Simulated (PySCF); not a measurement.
# CaPb (triplet) at other levels of theory

Starting from one script, swap the method and compare what comes out for CaPb (triplet).

The runs use PySCF 2.14.0; each script names its method and basis.

3 further runs of the same task are left out: 3 that didn't finish.

### 1 Where the work starts

CaPb (triplet): 2 atoms, charge 0, spin multiplicity 3.


### 2 The run that the others are compared with

input.py reads:

```python
from pyscf import gto, dft

mol = gto.M(
    atom='Ca 0 0 0; Pb 0 0 3.433',
    basis='def2-svpd',
    ecp={'Pb': 'def2-svpd'},
    charge=0,
    spin=2,
    verbose=4,
)
mf = dft.ROKS(mol, xc='tpss')
mf.kernel()
mf.dip_moment()
print('orbital energies (hartree):', mf.mo_energy[..., max(0, mol.nelec[1]-3):mol.nelec[0]+3].round(4))
```

Command:

```console
$ OMP_NUM_THREADS=1 python input.py
```

Output, shortened:

```text
[lines on the frontier levels of each cycle are left out]
PySCF version 2.14.0

[INPUT] verbose = 4
[INPUT] num. atoms = 2
[INPUT] num. electrons = 42
[INPUT] charge = 0
[INPUT] spin (= nelec alpha-beta = 2S) = 2
[INPUT] symmetry False subgroup None
[INPUT] Mole.unit = angstrom
[INPUT] Symbol           X                Y                Z      unit          X                Y                Z       unit  Magmom
[INPUT]  1 Ca     0.000000000000   0.000000000000   0.000000000000 AA    0.000000000000   0.000000000000   0.000000000000 Bohr   0.0
[INPUT]  2 Pb     0.000000000000   0.000000000000   3.433000000000 AA    0.000000000000   0.000000000000   6.487429785632 Bohr   0.0

nuclear repulsion = 67.8234700858724
number of shells = 23
number of NR pGTOs = 131
number of NR cGTOs = 59
basis = def2-svpd
ecp = {'Pb': 'def2-svpd'}

******** <class 'pyscf.dft.roks.ROKS'> ********
method = ROKS
initial guess = minao
damping factor = 0
level_shift factor = 0
DIIS = <class 'pyscf.scf.diis.CDIIS'>
diis_start_cycle = 1
diis_space = 8
diis_damp = 0
SCF conv_tol = 1e-09
SCF conv_tol_grad = None
SCF max_cycles = 50
direct_scf = True
direct_scf_tol = 1e-13
num. doubly occ = 20  num. singly occ = 2
XC library pyscf.dft.libxc version 7.0.0
    S. Lehtola, C. Steigemann, M. J.T. Oliveira, and M. A.L. Marques.,  SoftwareX 7, 1–5 (2018)
XC functionals = tpss
    J. Tao, J. P. Perdew, V. N. Staroverov, and G. E. Scuseria.,  Phys. Rev. Lett. 91, 146401 (2003)
    J. P. Perdew, J. Tao, V. N. Staroverov, and G. E. Scuseria.,  J. Chem. Phys. 120, 6898 (2004)
    J. Tao, J. P. Perdew, V. N. Staroverov, and G. E. Scuseria.,  Phys. Rev. Lett. 91, 146401 (2003)
    J. P. Perdew, J. Tao, V. N. Staroverov, and G. E. Scuseria.,  J. Chem. Phys. 120, 6898 (2004)
radial grids:
    Treutler-Ahlrichs [JCP 102, 346 (1995); DOI:10.1063/1.469408] (M4) radial grids

becke partition: Becke, JCP 88, 2547 (1988); DOI:10.1063/1.454033
pruning grids: <function nwchem_prune>
grids dens level: 3
symmetrized grids: False
atomic radii adjust function: <function treutler_atomic_radii_adjust>
small_rho_cutoff = 0
Set gradient conv threshold to 3.16228e-05
tot grids = 43656
init E= -846.579955662322
cycle= 1 E= -868.887086502233  delta_E= -22.3  |g|= 1.82  |ddm|= 9.83
cycle= 2 E= -802.960662714256  delta_E= 65.9  |g|= 6.12  |ddm|= 7.92
cycle= 3 E= -869.814377289789  delta_E= -66.9  |g|= 0.674  |ddm|= 6.67

cycle= 4 E= -868.023562345576  delta_E= 1.79  |g|= 1.46  |ddm|= 3.04

cycle= 5 E= -869.914424947366  delta_E= -1.89  |g|= 0.43  |ddm|= 25.5
cycle= 6 E= -870.120369996299  delta_E= -0.206  |g|= 0.423  |ddm|= 25.5

cycle= 7 E= -869.788288707724  delta_E= 0.332  |g|= 0.511  |ddm|= 1.68
cycle= 8 E= -870.274032019608  delta_E= -0.486  |g|= 0.143  |ddm|= 1.48

cycle= 9 E= -869.742304751739  delta_E= 0.532  |g|= 0.544  |ddm|= 1.47

cycle= 10 E= -870.296732096254  delta_E= -0.554  |g|= 0.052  |ddm|= 1.41
cycle= 11 E= -870.298365941265  delta_E= -0.00163  |g|= 0.0114  |ddm|= 0.172
cycle= 12 E= -870.298381492344  delta_E= -1.56e-05  |g|= 0.0101  |ddm|= 0.0311
cycle= 13 E= -870.298467431586  delta_E= -8.59e-05  |g|= 0.00406  |ddm|= 0.0179
cycle= 14 E= -870.298483800279  delta_E= -1.64e-05  |g|= 0.00131  |ddm|= 0.0129
cycle= 15 E= -870.298485268865  delta_E= -1.47e-06  |g|= 0.000335  |ddm|= 0.00304
cycle= 16 E= -870.298485383759  delta_E= -1.15e-07  |g|= 4.58e-05  |ddm|= 0.00108
cycle= 17 E= -870.298485386043  delta_E= -2.28e-09  |g|= 6.96e-06  |ddm|= 0.0002
cycle= 18 E= -870.298485386114  delta_E= -7.07e-11  |g|= 1.29e-06  |ddm|= 3.8e-05
Extra cycle  E= -870.298485385947  delta_E= 1.67e-10  |g|= 4.78e-06  |ddm|= 0.000111
converged SCF energy = -870.298485385947
Dipole moment(X, Y, Z, Debye):  0.00008,  0.00001, -4.47255
orbital energies (hartree): [-0.7324 -0.4019 -0.1538 -0.1042 -0.1042 -0.1029 -0.0642 -0.0616]
```

Wall time 11 s (1 thread of Arm Neoverse V2, shared host); peak memory 0.25 GiB.

In short: E(SCF) = -870.298485 Eh, μ = 4.47 D.

The bond length is a typed value, not an optimised one. The triplet is typed in the script; nothing here shows that it is the ground state.

### 3 Revpbe

Run 1 changes functional: tpss → revpbe.

input.py, as its differences from that of step 2:

```diff
@@ -10,3 +10,3 @@
 )
-mf = dft.ROKS(mol, xc='tpss')
+mf = dft.ROKS(mol, xc='revpbe')
 mf.kernel()
```

Command:

```console
$ OMP_NUM_THREADS=1 python input.py
```

Output:

```text
PySCF version 2.14.0

[INPUT] verbose = 4
[INPUT] num. atoms = 2
[INPUT] num. electrons = 42
[INPUT] charge = 0
[INPUT] spin (= nelec alpha-beta = 2S) = 2
[INPUT] symmetry False subgroup None
[INPUT] Mole.unit = angstrom
[INPUT] Symbol           X                Y                Z      unit          X                Y                Z       unit  Magmom
[INPUT]  1 Ca     0.000000000000   0.000000000000   0.000000000000 AA    0.000000000000   0.000000000000   0.000000000000 Bohr   0.0
[INPUT]  2 Pb     0.000000000000   0.000000000000   3.433000000000 AA    0.000000000000   0.000000000000   6.487429785632 Bohr   0.0

nuclear repulsion = 67.8234700858724
number of shells = 23
number of NR pGTOs = 131
number of NR cGTOs = 59
basis = def2-svpd
ecp = {'Pb': 'def2-svpd'}

******** <class 'pyscf.dft.roks.ROKS'> ********
method = ROKS
initial guess = minao
damping factor = 0
level_shift factor = 0
DIIS = <class 'pyscf.scf.diis.CDIIS'>
diis_start_cycle = 1
diis_space = 8
diis_damp = 0
SCF conv_tol = 1e-09
SCF conv_tol_grad = None
SCF max_cycles = 50
direct_scf = True
direct_scf_tol = 1e-13
num. doubly occ = 20  num. singly occ = 2
XC library pyscf.dft.libxc version 7.0.0
    S. Lehtola, C. Steigemann, M. J.T. Oliveira, and M. A.L. Marques.,  SoftwareX 7, 1–5 (2018)
XC functionals = revpbe
    Y. Zhang and W. Yang.,  Phys. Rev. Lett. 80, 890 (1998)
    J. P. Perdew, K. Burke, and M. Ernzerhof.,  Phys. Rev. Lett. 77, 3865 (1996)
    J. P. Perdew, K. Burke, and M. Ernzerhof.,  Phys. Rev. Lett. 78, 1396 (1997)
radial grids:
    Treutler-Ahlrichs [JCP 102, 346 (1995); DOI:10.1063/1.469408] (M4) radial grids

becke partition: Becke, JCP 88, 2547 (1988); DOI:10.1063/1.454033
pruning grids: <function nwchem_prune>
grids dens level: 3
symmetrized grids: False
atomic radii adjust function: <function treutler_atomic_radii_adjust>
small_rho_cutoff = 0
Set gradient conv threshold to 3.16228e-05
tot grids = 43656
init E= -846.615950127617
  HOMO = -0.707109929355744  LUMO = -0.372119594130989  gap/eV = 9.11555
cycle= 1 E= -868.878237745608  delta_E= -22.3  |g|= 1.83  |ddm|= 9.88
  HOMO = -0.0741568938590754  LUMO = -0.0307992246934709  gap/eV = 1.17982
cycle= 2 E= -802.781801860996  delta_E= 66.1  |g|= 6.07  |ddm|= 8.01
  HOMO = -0.123877524497946  LUMO = -0.0119004605624008  gap/eV = 3.04705
cycle= 3 E= -869.801666666748  delta_E=  -67  |g|= 0.703  |ddm|= 6.72

WARN: HOMO -0.213886525317184 >= LUMO -0.213556650351127

cycle= 4 E= -868.354741734802  delta_E= 1.45  |g|= 1.33  |ddm|= 3.41
  HOMO = -0.0593074776046156  LUMO = -0.0565372417279396  gap/eV = 0.07538
cycle= 5 E= -870.160763630075  delta_E= -1.81  |g|= 0.345  |ddm|= 2.52
  HOMO = -0.152964739930513  LUMO = -0.0987720067886453  gap/eV = 1.47466
cycle= 6 E= -870.129625804214  delta_E= 0.0311  |g|= 0.394  |ddm|= 1.83

WARN: HOMO -0.0681272282989772 >= LUMO -0.11770608099229

cycle= 7 E= -869.747171397593  delta_E= 0.382  |g|= 0.558  |ddm|=  1.8
  HOMO = -0.10502543712674  LUMO = -0.0939423381923893  gap/eV = 0.30159
cycle= 8 E= -870.310004340846  delta_E= -0.563  |g|= 0.0719  |ddm|= 1.46

WARN: HOMO -0.10126242188515 >= LUMO -0.101657852535463

cycle= 9 E= -870.286680594292  delta_E= 0.0233  |g|= 0.0981  |ddm|= 1.07
  HOMO = -0.105838270359383  LUMO = -0.10050636590411  gap/eV = 0.14509
cycle= 10 E= -870.314055966855  delta_E= -0.0274  |g|= 0.0492  |ddm|= 1.03
  HOMO = -0.107862899067152  LUMO = -0.102411499903516  gap/eV = 0.14834
cycle= 11 E= -870.311479985688  delta_E= 0.00258  |g|= 0.0652  |ddm|= 0.0747

WARN: HOMO -0.102242782101897 >= LUMO -0.107857905292799

cycle= 12 E= -870.294196635721  delta_E= 0.0173  |g|= 0.0621  |ddm|= 1.05
  HOMO = -0.110478271531999  LUMO = -0.102144848306235  gap/eV = 0.22676
cycle= 13 E= -870.309357421255  delta_E= -0.0152  |g|= 0.0791  |ddm|= 1.06

WARN: HOMO -0.103351809911399 >= LUMO -0.108950581684817

cycle= 14 E= -870.294483687236  delta_E= 0.0149  |g|= 0.06  |ddm|= 1.06
  HOMO = -0.106426314131082  LUMO = -0.102970659210837  gap/eV = 0.09403
cycle= 15 E= -870.313712601211  delta_E= -0.0192  |g|= 0.0471  |ddm|= 1.04

WARN: HOMO -0.103820854949973 >= LUMO -0.104679449324786

cycle= 16 E= -870.31613325463  delta_E= -0.00242  |g|= 0.00605  |ddm|= 0.132

WARN: HOMO -0.102534882134418 >= LUMO -0.103963283318589

cycle= 17 E= -870.316152287157  delta_E= -1.9e-05  |g|= 0.00384  |ddm|= 0.0253

WARN: HOMO -0.102999898411987 >= LUMO -0.104026999455363

cycle= 18 E= -870.316168344429  delta_E= -1.61e-05  |g|= 0.000746  |ddm|= 0.0128

WARN: HOMO -0.102946718767007 >= LUMO -0.104008618373456

cycle= 19 E= -870.316168800757  delta_E= -4.56e-07  |g|= 0.000106  |ddm|= 0.00161

WARN: HOMO -0.102931407322456 >= LUMO -0.103990161136118

cycle= 20 E= -870.316168805273  delta_E= -4.52e-09  |g|= 7.08e-05  |ddm|= 0.000431

WARN: HOMO -0.102938540754754 >= LUMO -0.103991582930485

cycle= 21 E= -870.316168811044  delta_E= -5.77e-09  |g|= 3.88e-06  |ddm|= 0.000204

WARN: HOMO -0.102939376540234 >= LUMO -0.103992257137218

cycle= 22 E= -870.31616881056  delta_E= 4.84e-10  |g|= 6.96e-06  |ddm|= 0.000178

WARN: HOMO -0.102938392503041 >= LUMO -0.103991888148632

Extra cycle  E= -870.316168710539  delta_E= 1e-07  |g|= 9.37e-05  |ddm|= 0.00255
converged SCF energy = -870.316168710539
Dipole moment(X, Y, Z, Debye):  0.00330, -0.00080, -4.20231
orbital energies (hartree): [-0.7312 -0.4002 -0.1532 -0.104  -0.1029 -0.1029 -0.0668 -0.0648]
```

Run time: 6.7 s. Hardware: 1 thread of Arm Neoverse V2, shared host.

This run: E(SCF) = -870.316169 Eh, μ = 4.20 D.

### 4 Revtpss

Run 2 changes functional: tpss → revtpss.

input.py, as its differences from that of step 2:

```diff
@@ -10,3 +10,3 @@
 )
-mf = dft.ROKS(mol, xc='tpss')
+mf = dft.ROKS(mol, xc='revtpss')
 mf.kernel()
```

Command:

```console
$ OMP_NUM_THREADS=1 python input.py
```

Output:

```text
PySCF version 2.14.0

[INPUT] verbose = 4
[INPUT] num. atoms = 2
[INPUT] num. electrons = 42
[INPUT] charge = 0
[INPUT] spin (= nelec alpha-beta = 2S) = 2
[INPUT] symmetry False subgroup None
[INPUT] Mole.unit = angstrom
[INPUT] Symbol           X                Y                Z      unit          X                Y                Z       unit  Magmom
[INPUT]  1 Ca     0.000000000000   0.000000000000   0.000000000000 AA    0.000000000000   0.000000000000   0.000000000000 Bohr   0.0
[INPUT]  2 Pb     0.000000000000   0.000000000000   3.433000000000 AA    0.000000000000   0.000000000000   6.487429785632 Bohr   0.0

nuclear repulsion = 67.8234700858724
number of shells = 23
number of NR pGTOs = 131
number of NR cGTOs = 59
basis = def2-svpd
ecp = {'Pb': 'def2-svpd'}

******** <class 'pyscf.dft.roks.ROKS'> ********
method = ROKS
initial guess = minao
damping factor = 0
level_shift factor = 0
DIIS = <class 'pyscf.scf.diis.CDIIS'>
diis_start_cycle = 1
diis_space = 8
diis_damp = 0
SCF conv_tol = 1e-09
SCF conv_tol_grad = None
SCF max_cycles = 50
direct_scf = True
direct_scf_tol = 1e-13
num. doubly occ = 20  num. singly occ = 2
XC library pyscf.dft.libxc version 7.0.0
    S. Lehtola, C. Steigemann, M. J.T. Oliveira, and M. A.L. Marques.,  SoftwareX 7, 1–5 (2018)
XC functionals = revtpss
    J. P. Perdew, A. Ruzsinszky, G. I. Csonka, L. A. Constantin, and J. Sun.,  Phys. Rev. Lett. 103, 026403 (2009)
    J. P. Perdew, A. Ruzsinszky, G. I. Csonka, L. A. Constantin, and J. Sun.,  Phys. Rev. Lett. 106, 179902 (2011)
    J. P. Perdew, A. Ruzsinszky, G. I. Csonka, L. A. Constantin, and J. Sun.,  Phys. Rev. Lett. 103, 026403 (2009)
    J. P. Perdew, A. Ruzsinszky, G. I. Csonka, L. A. Constantin, and J. Sun.,  Phys. Rev. Lett. 106, 179902 (2011)
radial grids:
    Treutler-Ahlrichs [JCP 102, 346 (1995); DOI:10.1063/1.469408] (M4) radial grids

becke partition: Becke, JCP 88, 2547 (1988); DOI:10.1063/1.454033
pruning grids: <function nwchem_prune>
grids dens level: 3
symmetrized grids: False
atomic radii adjust function: <function treutler_atomic_radii_adjust>
small_rho_cutoff = 0
Set gradient conv threshold to 3.16228e-05
tot grids = 43656
init E= -846.221737400893
  HOMO = -0.706955636635545  LUMO = -0.370199769474251  gap/eV = 9.16359
cycle= 1 E= -868.534848865075  delta_E= -22.3  |g|= 1.82  |ddm|= 9.81
  HOMO = -0.0678345547788839  LUMO = -0.0256944307156937  gap/eV = 1.14669
cycle= 2 E= -802.768281298096  delta_E= 65.8  |g|= 6.16  |ddm|= 7.87
  HOMO = -0.115508208293215  LUMO = -0.00488029372527122  gap/eV = 3.01034
cycle= 3 E= -869.469007479246  delta_E= -66.7  |g|= 0.654  |ddm|= 6.61

WARN: HOMO -0.206401851413519 >= LUMO -0.206099931456098

cycle= 4 E= -867.541754739687  delta_E= 1.93  |g|= 1.48  |ddm|= 2.91

WARN: HOMO 0.0873919639137102 >= LUMO -0.0546451287463084

cycle= 5 E= -869.480635597566  delta_E= -1.94  |g|= 0.495  |ddm|= 25.3
  HOMO = -0.156463219456874  LUMO = -0.120540632043652  gap/eV = 0.97750
cycle= 6 E= -869.825501072448  delta_E= -0.345  |g|= 0.361  |ddm|= 25.3

WARN: HOMO -0.0742755704691696 >= LUMO -0.119607632876623

cycle= 7 E= -869.352300966104  delta_E= 0.473  |g|= 0.564  |ddm|= 1.66
  HOMO = -0.101236310945241  LUMO = -0.089701261125663  gap/eV = 0.31388
cycle= 8 E= -869.923372512148  delta_E= -0.571  |g|= 0.114  |ddm|=  1.5

WARN: HOMO -0.0938215226785809 >= LUMO -0.0966849212680946

cycle= 9 E= -869.903408069152  delta_E= 0.02  |g|= 0.121  |ddm|= 1.07
  HOMO = -0.108917867443554  LUMO = -0.0961291208297855  gap/eV = 0.34800
cycle= 10 E= -869.924459516273  delta_E= -0.0211  |g|= 0.102  |ddm|= 1.06

WARN: HOMO -0.101425483291507 >= LUMO -0.113252891200345

cycle= 11 E= -869.918456309657  delta_E= 0.006  |g|= 0.0453  |ddm|= 1.07
  HOMO = -0.117177066043391  LUMO = -0.101629888774027  gap/eV = 0.42306
cycle= 12 E= -869.916082058099  delta_E= 0.00237  |g|= 0.138  |ddm|= 1.09

WARN: HOMO -0.0461433008644897 >= LUMO -0.119174503554838

cycle= 13 E= -869.714835135349  delta_E= 0.201  |g|= 0.271  |ddm|= 1.49
  HOMO = -0.117466174639085  LUMO = -0.102848504240283  gap/eV = 0.39777
cycle= 14 E= -869.919772911526  delta_E= -0.205  |g|= 0.126  |ddm|= 1.48

WARN: HOMO -0.0556090949756357 >= LUMO -0.116034747902158

cycle= 15 E= -869.717404188488  delta_E= 0.202  |g|= 0.263  |ddm|= 1.53
  HOMO = -0.115355006177634  LUMO = -0.104698505144117  gap/eV = 0.28998
cycle= 16 E= -869.926732111699  delta_E= -0.209  |g|= 0.0966  |ddm|= 1.51

WARN: HOMO -0.105981439109808 >= LUMO -0.113091629858261

cycle= 17 E= -869.914342519301  delta_E= 0.0124  |g|= 0.069  |ddm|= 1.08
  HOMO = -0.113778586303308  LUMO = -0.105454671138974  gap/eV = 0.22651
cycle= 18 E= -869.932365240046  delta_E= -0.018  |g|= 0.0654  |ddm|= 1.06
  HOMO = -0.11121771654387  LUMO = -0.105173245776225  gap/eV = 0.16448
cycle= 19 E= -869.934703257775  delta_E= -0.00234  |g|= 0.0449  |ddm|= 0.0657
  HOMO = -0.106534412344005  LUMO = -0.104651650267529  gap/eV = 0.05123
cycle= 20 E= -869.936652208815  delta_E= -0.00195  |g|= 0.00685  |ddm|= 0.122
  HOMO = -0.105822126523596  LUMO = -0.103679508281934  gap/eV = 0.05830
cycle= 21 E= -869.936655455753  delta_E= -3.25e-06  |g|= 0.0043  |ddm|= 0.0128
  HOMO = -0.105547292406867  LUMO = -0.103728543671157  gap/eV = 0.04949
cycle= 22 E= -869.936675643782  delta_E= -2.02e-05  |g|= 0.00144  |ddm|= 0.0103
  HOMO = -0.105396441362122  LUMO = -0.103617671902132  gap/eV = 0.04840
cycle= 23 E= -869.936677029157  delta_E= -1.39e-06  |g|= 0.00021  |ddm|= 0.00308
  HOMO = -0.105393080461511  LUMO = -0.103624071355431  gap/eV = 0.04814
cycle= 24 E= -869.936677045356  delta_E= -1.62e-08  |g|= 0.000136  |ddm|= 0.00041
  HOMO = -0.105384324951411  LUMO = -0.103621327751612  gap/eV = 0.04797
cycle= 25 E= -869.936677062796  delta_E= -1.74e-08  |g|= 5.02e-05  |ddm|= 0.00025
  HOMO = -0.105380909885677  LUMO = -0.103621723718953  gap/eV = 0.04787
cycle= 26 E= -869.936677065685  delta_E= -2.89e-09  |g|= 3.46e-06  |ddm|= 0.000154
  HOMO = -0.105380227692001  LUMO = -0.103621106946869  gap/eV = 0.04787
cycle= 27 E= -869.936677065697  delta_E= -1.23e-11  |g|= 4.49e-07  |ddm|= 9.92e-06
  HOMO = -0.1053803256553  LUMO = -0.103621145894675  gap/eV = 0.04787
Extra cycle  E= -869.936677065691  delta_E= 5.91e-12  |g|= 1.68e-06  |ddm|= 2.35e-05
converged SCF energy = -869.936677065691
Dipole moment(X, Y, Z, Debye):  0.00001,  0.00001, -4.43936
orbital energies (hartree): [-0.7309 -0.4034 -0.1552 -0.1054 -0.1054 -0.1036 -0.0633 -0.0607]
```

It took 16 s on 1 thread of Arm Neoverse V2, shared host.

Outcome: E(SCF) = -869.936677 Eh, μ = 4.44 D.

### 5 Polarisability (UKS)

Run 3 changes step after the SCF: none → polarizability; SCF type: ROKS → UKS.

input.py reads:

```python
from pyscf import gto, dft
from pyscf.prop.polarizability import uhf as pol

mol = gto.M(
    atom='Ca 0 0 0; Pb 0 0 3.433',
    basis='def2-svpd',
    ecp={'Pb': 'def2-svpd'},
    charge=0,
    spin=2,
    verbose=4,
)
mf = dft.UKS(mol, xc='tpss')
mf.kernel()
print('polarizability (a.u.)')
print(pol.Polarizability(mf).polarizability().round(4))
mf.dip_moment()
print('orbital energies (hartree):', [e[max(0, n-3):n+3].round(4) for e, n in zip(mf.mo_energy, mol.nelec)])
```

Command:

```console
$ OMP_NUM_THREADS=1 python input.py
```

Output:

```text
PySCF version 2.14.0

[INPUT] verbose = 4
[INPUT] num. atoms = 2
[INPUT] num. electrons = 42
[INPUT] charge = 0
[INPUT] spin (= nelec alpha-beta = 2S) = 2
[INPUT] symmetry False subgroup None
[INPUT] Mole.unit = angstrom
[INPUT] Symbol           X                Y                Z      unit          X                Y                Z       unit  Magmom
[INPUT]  1 Ca     0.000000000000   0.000000000000   0.000000000000 AA    0.000000000000   0.000000000000   0.000000000000 Bohr   0.0
[INPUT]  2 Pb     0.000000000000   0.000000000000   3.433000000000 AA    0.000000000000   0.000000000000   6.487429785632 Bohr   0.0

nuclear repulsion = 67.8234700858724
number of shells = 23
number of NR pGTOs = 131
number of NR cGTOs = 59
basis = def2-svpd
ecp = {'Pb': 'def2-svpd'}

******** <class 'pyscf.dft.uks.UKS'> ********
method = UKS
initial guess = minao
damping factor = 0
level_shift factor = 0
DIIS = <class 'pyscf.scf.diis.CDIIS'>
diis_start_cycle = 1
diis_space = 8
diis_damp = 0
SCF conv_tol = 1e-09
SCF conv_tol_grad = None
SCF max_cycles = 50
direct_scf = True
direct_scf_tol = 1e-13
number electrons alpha = 22  beta = 20
XC library pyscf.dft.libxc version 7.0.0
    S. Lehtola, C. Steigemann, M. J.T. Oliveira, and M. A.L. Marques.,  SoftwareX 7, 1–5 (2018)
XC functionals = tpss
    J. Tao, J. P. Perdew, V. N. Staroverov, and G. E. Scuseria.,  Phys. Rev. Lett. 91, 146401 (2003)
    J. P. Perdew, J. Tao, V. N. Staroverov, and G. E. Scuseria.,  J. Chem. Phys. 120, 6898 (2004)
    J. Tao, J. P. Perdew, V. N. Staroverov, and G. E. Scuseria.,  Phys. Rev. Lett. 91, 146401 (2003)
    J. P. Perdew, J. Tao, V. N. Staroverov, and G. E. Scuseria.,  J. Chem. Phys. 120, 6898 (2004)
radial grids:
    Treutler-Ahlrichs [JCP 102, 346 (1995); DOI:10.1063/1.469408] (M4) radial grids

becke partition: Becke, JCP 88, 2547 (1988); DOI:10.1063/1.454033
pruning grids: <function nwchem_prune>
grids dens level: 3
symmetrized grids: False
atomic radii adjust function: <function treutler_atomic_radii_adjust>
small_rho_cutoff = 0
Set gradient conv threshold to 3.16228e-05
tot grids = 43656
init E= -846.579955662322
[... the frontier-level lines of each cycle are left out ...]

cycle= 1 E= -868.88708650223  delta_E= -22.3  |g|= 1.35  |ddm|= 9.83

cycle= 2 E= -803.061052346556  delta_E= 65.8  |g|= 4.55  |ddm|= 7.84
cycle= 3 E= -869.921019127133  delta_E= -66.9  |g|= 0.46  |ddm|= 6.54

cycle= 4 E= -868.788926615934  delta_E= 1.13  |g|= 0.768  |ddm|= 3.49
cycle= 5 E= -870.29168351191  delta_E= -1.5  |g|= 0.0941  |ddm|=  2.6
cycle= 6 E= -870.288568912372  delta_E= 0.00311  |g|= 0.0956  |ddm|= 0.466
cycle= 7 E= -870.301318192267  delta_E= -0.0127  |g|= 0.0113  |ddm|= 0.284
cycle= 8 E= -870.301723190501  delta_E= -0.000405  |g|= 0.0119  |ddm|= 0.103
cycle= 9 E= -870.302194650873  delta_E= -0.000471  |g|= 0.00537  |ddm|= 0.0783
cycle= 10 E= -870.302409232683  delta_E= -0.000215  |g|= 0.00312  |ddm|= 0.0767
cycle= 11 E= -870.302455705929  delta_E= -4.65e-05  |g|= 0.00169  |ddm|= 0.0629
cycle= 12 E= -870.302462545829  delta_E= -6.84e-06  |g|= 0.000542  |ddm|= 0.0168
cycle= 13 E= -870.302463596822  delta_E= -1.05e-06  |g|= 9.71e-05  |ddm|= 0.00529
cycle= 14 E= -870.302463669236  delta_E= -7.24e-08  |g|= 3.54e-05  |ddm|= 0.00126
cycle= 15 E= -870.30246368036  delta_E= -1.11e-08  |g|= 2.01e-05  |ddm|= 0.000645
cycle= 16 E= -870.302463681656  delta_E= -1.3e-09  |g|= 2.9e-06  |ddm|= 0.000218
cycle= 17 E= -870.302463681679  delta_E= -2.34e-11  |g|= 3.79e-07  |ddm|= 2.19e-05
Extra cycle  E= -870.302463681674  delta_E= 5e-12  |g|= 9.38e-07  |ddm|= 4.91e-06
converged SCF energy = -870.302463681674  <S^2> = 2.2818053  2S+1 = 3.1823295
polarizability (a.u.)
Isotropic polarizability 237.574062962
Polarizability anisotropy 120.060253782
[[197.554   -0.       0.    ]
 [ -0.     197.554    0.    ]
 [  0.       0.     317.6142]]
Dipole moment(X, Y, Z, Debye):  0.00000, -0.00000, -3.93062
orbital energies (hartree): [array([-0.1649, -0.129 , -0.129 , -0.1029, -0.0602, -0.0602]), array([-0.7292, -0.3809, -0.1525, -0.0964, -0.0851, -0.0851])]
```

Run time: 36 s. Hardware: 1 thread of Arm Neoverse V2, shared host; peak memory 0.33 GiB.

Result: E(SCF) = -870.302464 Eh (-0.1083 eV from the base), ⟨S²⟩ = 2.282, μ = 3.93 D, α(xx, yy, zz) = 197.6, 197.6, 317.6 bohr³.

### 6 Side by side

```tsv
run	E(SCF) (hartree)	from base (eV)	cycles	gap, α spin (eV)	SCF dipole (D)
base	-870.298485	0	18	n/a	4.47
revpbe	-870.316169	not comparable	22	n/a	4.20
revtpss	-869.936677	not comparable	27	n/a	4.44
polarisability (UKS)	-870.302464	-0.1083	17	0.71	3.93
```

Wall time on 1 thread of Arm Neoverse V2, shared host, start-up included: base 11 s; revpbe 6.7 s; revtpss 16 s; polarisability (UKS) 36 s.

**Reading.** Total energies of different functionals can't be compared with each other; differences within one functional can. The dearest run is “polarisability (UKS)”, at 36 s against 11 s.
